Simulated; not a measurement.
# ClHO₂SW: single points with varied inputs, part 2 of 2

Gaussian basis; the settings change from run to run.

### 7 B2GP-PLYP/def2-SVPD

This run has a grid of angular degree 23, relativity set to scalar.

Contents of in.yaml:

```yaml
crystal:
  periodic: [false, false, false]
  atoms:
    - {symbol: O, position_ang: [-1.042897, -1.687038, -0.138138]}
    - {symbol: W, position_ang: [-0.069710, -0.309287, -0.274955]}
    - {symbol: O, position_ang: [-0.513535, 0.850387, 1.117513]}
    - {symbol: S, position_ang: [1.968443, -0.893127, -0.113147]}
    - {symbol: Cl, position_ang: [-0.420347, 0.642008, -2.293026]}
    - {symbol: H, position_ang: [0.120045, 1.332956, 1.655653]}
basis:
  gaussian: {orbitals: def2-SVPD, final_grid: {core_spheres: 8, valence_spheres: 7, degree: 23}}
hamiltonian: {xc: {name: B2GP-PLYP}, pseudopotentials: {relativity: scalar}}
output: {forces: true}
```

Run with:

```
$ dft run in.yaml --threads 4 --pin off --events-out ev --progress --plain --max-ram 10444MiB
```

The log of the run:

```text
Functional definition: B2GP-PLYP
  name "B2GP-PLYP"
  cite "Karton, Tarnopolsky, Lamère, Schatz & Martin, J. Phys. Chem. A 112, 12868 (2008) doi:10.1021/jp801805p"
  cite "Becke, Phys. Rev. A 38, 3098 (1988) doi:10.1103/PhysRevA.38.3098"
  cite "Lee, Yang & Parr, Phys. Rev. B 37, 785 (1988) doi:10.1103/PhysRevB.37.785"
  parameter a = 0.65
  parameter c = 0.36
  exchange = (1 - a)*b88_x + a*exact_x
  correlation = (1 - c)*lyp_c + c*(mp2_os + mp2_ss)
1331 factors; integrals over basis functions are off by at most 8.0e-4 eV
mean field evaluation 1: about -29308.3184 eV, gradient 7.7e1 eV
mean field evaluation 2: about -29308.5165 eV, gradient 7.8e1 eV
mean field evaluation 4: about -29319.4553 eV, gradient 2.0e1 eV
mean field evaluation 8: about -29320.1898 eV, gradient 9.9e-1 eV
mean field evaluation 16: about -29320.2162 eV, gradient 1.9e-3 eV
mean field -29320.21619427 eV, -1077.4980711832 hartree, gradient 7.3e-6 eV, S^2 0.000000; 0 other end points of the search recorded, 0 dependent functions left out
12 core orbitals not correlated: weight in the atoms' cores, before any rotation towards them, 1.000 or more for the frozen orbitals, at most 0.000 for the correlated occupied ones
reference -29320.21632443 eV, -1077.4980759663 hartree; 20, 20 occupied and 111, 111 virtual orbitals, 1331 factors
second order -35.32136889 eV of doubles, -0.00000000 eV of singles
the calculation of the forces begins
Total energy: -29332.93201723 eV, -1077.9653690578 hartree
Relativity: scalar
Atom 0 at    -1.042897    -1.687038    -0.138138 Å, force    -0.906768    -1.462191     0.164126 eV/Å
Atom 1 at    -0.069710    -0.309287    -0.274955 Å, force     0.303838     1.005959    -0.298146 eV/Å
Atom 2 at    -0.513535     0.850387     1.117513 Å, force    -0.211768     0.366358     0.559839 eV/Å
Atom 3 at     1.968443    -0.893127    -0.113147 Å, force     0.838700    -0.320837     0.089200 eV/Å
Atom 4 at    -0.420347     0.642008    -2.293026 Å, force    -0.093849     0.268192    -0.675672 eV/Å
Atom 5 at     0.120045     1.332956     1.655653 Å, force     0.069847     0.142519     0.160652 eV/Å
Dipole moment:     0.157870     0.451141     0.277106 e Å
```

Run time: 3.8 s. Hardware: 4 threads of Intel Xeon Platinum 8488C, shared host; peak memory 0.55 GiB.

Largest force 1.728 eV/Å, dipole 2.65 D.

### 8 revPBE0/def2-SVPD

Options: unrestricted orbitals, D3(BJ) with three-body dispersion, the search for lower states set to light.

in.yaml: that of step 7 with these lines changed.

```diff
@@ -10,4 +10,5 @@
 basis:
-  gaussian: {orbitals: def2-SVPD, final_grid: {core_spheres: 8, valence_spheres: 7, degree: 23}}
-hamiltonian: {xc: {name: B2GP-PLYP}, pseudopotentials: {relativity: scalar}}
-output: {forces: true}
+  gaussian: {orbitals: def2-SVPD}
+magnetization: {spin_polarized: true, initial_magnetization: 0}
+hamiltonian: {xc: {name: revPBE0}, dispersion: d3bjatm}
+scf: {lower_state_search: light}
```

Launched as before.

The log of the run:

```text
Functional definition: revPBE0
  name "revPBE0"
  cite "Zhang & Yang, Phys. Rev. Lett. 80, 890 (1998) doi:10.1103/PhysRevLett.80.890"
  cite "Adamo & Barone, J. Chem. Phys. 110, 6158 (1999) doi:10.1063/1.478522"
  cite "Perdew, Burke & Ernzerhof, Phys. Rev. Lett. 77, 3865 (1996) doi:10.1103/PhysRevLett.77.3865"
  parameter a = 0.25
  parameter kappa = 1.245
  parameter beta = 0.06672455060314922
  exchange = (1 - a)*pbe_x(kappa = kappa, mu = beta*pi^2/3) + a*exact_x
  correlation = pbe_c(beta = beta)
1351 factors; their error is unknown
mean field evaluation 1: about -29270.8547 eV, gradient 5.9e1 eV
mean field evaluation 2: about -29119.7536 eV, gradient 1.9e2 eV
mean field evaluation 4: about -29281.7136 eV, gradient 2.2e1 eV
mean field evaluation 8: about -29283.5790 eV, gradient 3.6e-1 eV
mean field evaluation 16: about -29283.8009 eV, gradient 1.7e-3 eV
mean field -29283.80087095 eV, -1076.1598327341 hartree, gradient 5.3e-5 eV, S^2 0.000000; 0 other end points of the search recorded, 0 dependent functions left out
reference -29283.80092290 eV, -1076.1598346433 hartree; 32, 32 occupied and 111, 111 virtual orbitals, 1351 factors
Total energy: -29284.19776712 eV, -1076.1744183993 hartree
```

Wall time 2.5 s (4 threads of Intel Xeon Platinum 8488C, shared host); peak memory 0.56 GiB.

⟨S²⟩ 0.000.

### 9 PBE0-DH/def2-mTZVPP

Options: high accuracy.

in.yaml: that of step 8 with these lines changed.

```diff
@@ -10,5 +10,4 @@
 basis:
-  gaussian: {orbitals: def2-SVPD}
-magnetization: {spin_polarized: true, initial_magnetization: 0}
-hamiltonian: {xc: {name: revPBE0}, dispersion: d3bjatm}
-scf: {lower_state_search: light}
+  gaussian: {orbitals: def2-mTZVPP}
+hamiltonian: {xc: {name: PBE0-DH}}
+accuracy: high
```

The command is unchanged.

The log of the run:

```text
Functional definition: PBE0-DH
  name "PBE0-DH"
  cite "Brémond & Adamo, J. Chem. Phys. 135, 024106 (2011) doi:10.1063/1.3604569"
  cite "Perdew, Burke & Ernzerhof, Phys. Rev. Lett. 77, 3865 (1996) doi:10.1103/PhysRevLett.77.3865"
  parameter a = 1/2
  parameter c = 1/8
  exchange = (1 - a)*pbe_x + a*exact_x
  correlation = (1 - c)*pbe_c + c*(mp2_os + mp2_ss)
2705 factors; integrals over basis functions are off by at most 3.7e-9 eV
mean field evaluation 1: about -29269.1069 eV, gradient 7.8e1 eV
mean field evaluation 2: about -29269.3733 eV, gradient 7.8e1 eV
mean field evaluation 4: about -29279.1443 eV, gradient 2.5e1 eV
mean field evaluation 8: about -29280.2240 eV, gradient 1.6e0 eV
mean field evaluation 16: about -29280.2510 eV, gradient 5.7e-3 eV
mean field evaluation 32: about -29280.2510 eV, gradient 5.1e-8 eV
mean field -29280.25104958 eV, -1076.0293792049 hartree, gradient 1.9e-8 eV, S^2 0.000000; 0 other end points of the search recorded, 0 dependent functions left out
12 core orbitals not correlated: weight in the atoms' cores, before any rotation towards them, 1.000 or more for the frozen orbitals, at most 0.000 for the correlated occupied ones
reference -29280.25105123 eV, -1076.0293792657 hartree; 20, 20 occupied and 111, 111 virtual orbitals, 2705 factors
second order -38.83683758 eV of doubles, -0.00000000 eV of singles
Total energy: -29285.10565593 eV, -1076.2077826978 hartree
```

Run time: 6.5 s. Hardware: 4 threads of Intel Xeon Platinum 8488C, shared host; peak memory 0.7 GiB.

### 10 revPBE0/def2-SVPD

This run has density fitting with def2-universal-jkfit, finite nuclei, D3(BJ) dispersion, the search for lower states set to light.

in.yaml: that of step 9 with these lines changed.

```diff
@@ -10,4 +10,4 @@
 basis:
-  gaussian: {orbitals: def2-mTZVPP}
-hamiltonian: {xc: {name: PBE0-DH}}
-accuracy: high
+  gaussian: {orbitals: def2-SVPD, fitting: {mean_field: def2-universal-jkfit}, nuclear_model: gaussian}
+hamiltonian: {xc: {name: revPBE0}, dispersion: d3bj}
+scf: {lower_state_search: light}
```

Launched as before.

The log of the run:

```text
Functional definition: revPBE0
  name "revPBE0"
  cite "Zhang & Yang, Phys. Rev. Lett. 80, 890 (1998) doi:10.1103/PhysRevLett.80.890"
  cite "Adamo & Barone, J. Chem. Phys. 110, 6158 (1999) doi:10.1063/1.478522"
  cite "Perdew, Burke & Ernzerhof, Phys. Rev. Lett. 77, 3865 (1996) doi:10.1103/PhysRevLett.77.3865"
  parameter a = 0.25
  parameter kappa = 1.245
  parameter beta = 0.06672455060314922
  exchange = (1 - a)*pbe_x(kappa = kappa, mu = beta*pi^2/3) + a*exact_x
  correlation = pbe_c(beta = beta)
655 factors; integrals over basis functions are off by at most 1.5e-1 eV
mean field evaluation 1: about -29271.0630 eV, gradient 8.3e1 eV
mean field evaluation 2: about -29119.9719 eV, gradient 2.7e2 eV
mean field evaluation 4: about -29281.9178 eV, gradient 3.1e1 eV
mean field evaluation 8: about -29283.7822 eV, gradient 5.1e-1 eV
mean field evaluation 16: about -29283.7818 eV, gradient 1.0e-4 eV
mean field -29283.78180430 eV, -1076.1591320480 hartree, gradient 3.6e-5 eV, S^2 0.000000; 0 other end points of the search recorded, 0 dependent functions left out
reference -29283.78185626 eV, -1076.1591339572 hartree; 32, 32 occupied and 111, 111 virtual orbitals, 655 factors
Total energy: -29284.17882080 eV, -1076.1737221349 hartree
```

Run time: 1.1 s. Hardware: 4 threads of Intel Xeon Platinum 8488C, shared host.

### 11 All runs side by side

| level | charge | multiplicity | geometry | functions | energy (eV) | time |
| --- | --- | --- | --- | --- | --- | --- |
| B2GP-PLYP/def2-mTZVPP | 0 | 3 | shaken | 143 | -29277.974 | 10 s |
| wB97/def2-SVP | 0 | 1 | shaken | 101 | -29286.267 | 2.2 s |
| r2SCANh/def2-TZVPP | 0 | 1 | shaken | 216 | -29362.396 | 3.1 s |
| LC-wPBE/def2-TZVPD | 0 | 1 | shaken | 224 | -29293.353 | 2.3 s |
| B97/def2-SVPD | -1 | 2 | relaxed | 143 | -29286.303 | 3.5 min |
| B2GP-PLYP/def2-SVPD | 0 | 1 | relaxed | 143 | -29332.932 | 3.8 s |
| revPBE0/def2-SVPD | 0 | 1 | relaxed | 143 | -29284.198 | 2.5 s |
| PBE0-DH/def2-mTZVPP | 0 | 1 | relaxed | 143 | -29285.106 | 6.5 s |
| revPBE0/def2-SVPD | 0 | 1 | relaxed | 143 | -29284.179 | 1.1 s |

### 12 Results

This closing draws on all 2 parts.

| quantity | value |
| --- | --- |
| runs | 9 |
| quickest | revPBE0/def2-SVPD, 1.1 s |
| slowest | B97/def2-SVPD, 3.5 min |
| spread of total energies, same state and geometry | 48.8 eV |

B97/def2-SVPD took 200 times as long as revPBE0/def2-SVPD. The jobs differ in tasks and options as well as level. The totals spread over 49 eV; they can't be compared across methods or bases. Some of these runs are scalar-relativistic and others not, which shifts the totals of all-electron atoms past neon by several eV an atom and more; core potentials, where a basis has them, take the core out of the total altogether. At the PBE0-D4/def2-TZVP geometry and in the same state, the sound runs without point charges leave forces up to 1.73 eV/Å (B2GP-PLYP/def2-SVPD), against 9.0 eV/Å where the atoms were moved.
